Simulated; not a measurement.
# WNH+ (doublet): correlated methods under varied settings

Aim: run WNH+ (doublet) at one geometry under a spread of methods and options, and see what each costs and gives.

Computed with an electronic-structure code, Gaussian basis. Level: the settings change from run to run.

12 further runs of the same task are left out: 3 that didn't finish, 9 set aside as unsound or not needed.

## 1. The geometry

The geometry is a PBE0/def2-TZVP stationary point (not a proven minimum) of the parent state, kept for this charge and spin. No spin-orbit coupling is included. Elements past krypton take def2 core potentials.

3 atoms, charge 1, spin multiplicity 2.

Atoms are counted from 1 here; the program's logs count them from 0.

Bond lengths: W1–N2 1.684 Å, N2–H3 1.008 Å. Angles: W1–N2–H3 180.0°.

## 2. CISD/def2-SVP

Contents of in.yaml:

```yaml
crystal:
  periodic: [false, false, false]
  atoms:
    - {symbol: W, position_ang: [0.000000, 0.000000, 1.458467]}
    - {symbol: N, position_ang: [0.000000, 0.000000, -0.225333]}
    - {symbol: H, position_ang: [0.000000, 0.000000, -1.233133]}
basis:
  gaussian: {orbitals: def2-SVP}
total_charge: 1
magnetization: {spin_polarized: false, initial_magnetization: 1}
correlation: {active_space: {ras: {orbitals: [5, 1, 40], electrons: 11, max_holes: 2, max_particles: 2}, fixed_orbitals: true}}
accuracy: high
output: {forces: true}
```

Started as:

```
$ dft run in.yaml --threads 1 --pin off --events-out ev --progress --plain --max-ram 2393MiB
```

The log of the run (excerpt; [...] marks lines left out):

```text
Functional definition: HF
  name "HF"
  cite "Fock, Z. Phys. 61, 126 (1930) doi:10.1007/BF01340294"
  parent pbe
[...]
1030 factors; integrals over basis functions are off by at most 3.2e-9 eV
[...]
mean field -3292.50913293 eV, -120.9974788922 hartree, gradient 2.0e-8 eV, S^2 0.750000; 20 other end points of the search recorded, 0 dependent functions left out
reference -3292.50913293 eV, -120.9974788922 hartree; 11, 10 occupied and 40, 41 virtual orbitals, 1030 factors
state -3300.03277815 eV, -121.2739677543 hartree
[...]
Total energy: -3300.03277815 eV, -121.2739677543 hartree
Atom 0 at     0.000000     0.000000     1.458467 Å, force     0.000000    -0.000000    -0.108295 eV/Å
Atom 1 at     0.000000     0.000000    -0.225333 Å, force     0.000000     0.000000     0.742243 eV/Å
Atom 2 at     0.000000     0.000000    -1.233133 Å, force    -0.000000     0.000000    -0.633949 eV/Å
Dipole moment:    -0.000000     0.000000     0.207459 e Å
```

It took 10 s on 1 thread of Arm Neoverse V2, shared host; peak memory 0.25 GiB.

From the report: 28,416 determinants.

## 3. CISD/def2-mTZVP

Contents of in.yaml:

```yaml
crystal:
  periodic: [false, false, false]
  atoms:
    - {symbol: W, position_ang: [0.000000, 0.000000, 1.458467]}
    - {symbol: N, position_ang: [0.000000, 0.000000, -0.225333]}
    - {symbol: H, position_ang: [0.000000, 0.000000, -1.233133]}
basis:
  gaussian: {orbitals: def2-mTZVP}
total_charge: 1
magnetization: {spin_polarized: false, initial_magnetization: 1}
correlation: {active_space: {ras: {orbitals: [5, 1, 47], electrons: 11, max_holes: 2, max_particles: 2}, fixed_orbitals: true}}
```

Launched as before.

The log of the run (excerpt; [...] marks lines left out):

```text
Functional definition: HF
  name "HF"
  cite "Fock, Z. Phys. 61, 126 (1930) doi:10.1007/BF01340294"
  parent pbe
[...]
600 factors; integrals over basis functions are off by at most 9.4e-4 eV
[...]
mean field -3293.71046408 eV, -121.0416269979 hartree, gradient 2.4e-6 eV, S^2 0.750000; 17 other end points of the search recorded, 0 dependent functions left out
reference -3293.71046408 eV, -121.0416269979 hartree; 11, 10 occupied and 47, 48 virtual orbitals, 600 factors
state -3301.10286968 eV, -121.3132928928 hartree
Total energy: -3301.10286968 eV, -121.3132928928 hartree
```

It took 6 s on 1 thread of Arm Neoverse V2, shared host.

From the report: 40,193 determinants.

## 4. BCCD(T) on UHF/def2-SVP

Contents of in.yaml:

```yaml
crystal:
  periodic: [false, false, false]
  atoms:
    - {symbol: W, position_ang: [0.000000, 0.000000, 1.458467]}
    - {symbol: N, position_ang: [0.000000, 0.000000, -0.225333]}
    - {symbol: H, position_ang: [0.000000, 0.000000, -1.233133]}
basis:
  gaussian: {orbitals: def2-SVP}
total_charge: 1
magnetization: {spin_polarized: true, initial_magnetization: 1}
correlation: {method: bccd_t, electrons: outside_noble_gas}
```

The command is unchanged.

The log of the run (excerpt; [...] marks lines left out):

```text
Functional definition: HF
  name "HF"
  cite "Fock, Z. Phys. 61, 126 (1930) doi:10.1007/BF01340294"
  parent pbe
[...]
512 factors; integrals over basis functions are off by at most 9.6e-4 eV
[...]
mean field -3293.79579943 eV, -121.0447630141 hartree, gradient 1.4e-6 eV, S^2 2.117348; 41 other end points of the search recorded, 0 dependent functions left out
determinant -3293.79579943 eV, -121.0447630141 hartree, with singles and doubles -3301.85284663 eV, -121.3408540376 hartree
determinant -3293.39047110 eV, -121.0298674727 hartree, with singles and doubles -3301.66340052 eV, -121.3338920214 hartree
determinant -3293.03319861 eV, -121.0167379508 hartree, with singles and doubles -3301.48689402 eV, -121.3274055272 hartree
determinant -3292.63127411 eV, -121.0019674980 hartree, with singles and doubles -3300.75242111 eV, -121.3004141456 hartree
[...]
determinant -3293.39047110 eV, -121.0298674727 hartree, with singles and doubles -3301.99243606 eV, -121.3459838544 hartree
determinant -3293.03319861 eV, -121.0167379508 hartree, with singles and doubles -3301.87312706 eV, -121.3415993294 hartree
5 core orbitals not correlated: weight in the atoms' cores, before any rotation towards them, 0.984 or more for the frozen orbitals, at most 0.009 for the correlated occupied ones
reference -3293.79579943 eV, -121.0447630141 hartree; 6, 5 occupied and 40, 41 virtual orbitals, 512 factors
second order -7.42171646 eV of doubles, -0.00000000 eV of singles
cycle   1  -8.04863166 eV  change    2.0e-1 eV  update   4.7e-2
[...]
cycle  27  -8.16768400 eV  change   -4.0e-6 eV  update   1.3e-6
perturbative correction -0.79630527 eV, -0.0292636789 hartree
WARN: the results are in doubt because among natural orbitals the method converges to other amplitudes
Total energy: -3302.75978871 eV, -121.3741835439 hartree
In doubt: among natural orbitals the method converges to other amplitudes
```

Run time: 27 s. Hardware: 1 thread of Arm Neoverse V2, shared host.

From the report: ⟨S²⟩ of the determinant 2.117 (pure doublet: 0.75); correlation -8.9640 eV; largest double amplitude 0.30. The determinant is far from a pure spin state, so its energy mixes those of several spin states (harmless only where they are near-degenerate, as at dissociation). Mind the lines of doubt at the end of the log.

## 5. All runs side by side

 † marks a result that the program doubts.

```tsv
level	correlated	functions	energy (eV)	time
CISD/def2-SVP	outside noble gas	51	-3300.0328	10 s
CISD/def2-mTZVP	outside noble gas	58	-3301.1029	6 s
BCCD(T) on UHF/def2-SVP †	outside noble gas	51	-3302.7598	27 s
```

## 6. Outcome

```
quantity                            value
    runs                                3
quickest             CISD/def2-mTZVP, 6 s
 slowest  BCCD(T) on UHF/def2-SVP †, 27 s
```

In words: Total energies in different bases, with other cores or another treatment of relativity can't be set against each other. BCCD(T) on UHF/def2-SVP † took 4 times as long as CISD/def2-mTZVP; the jobs differ in more than the method.
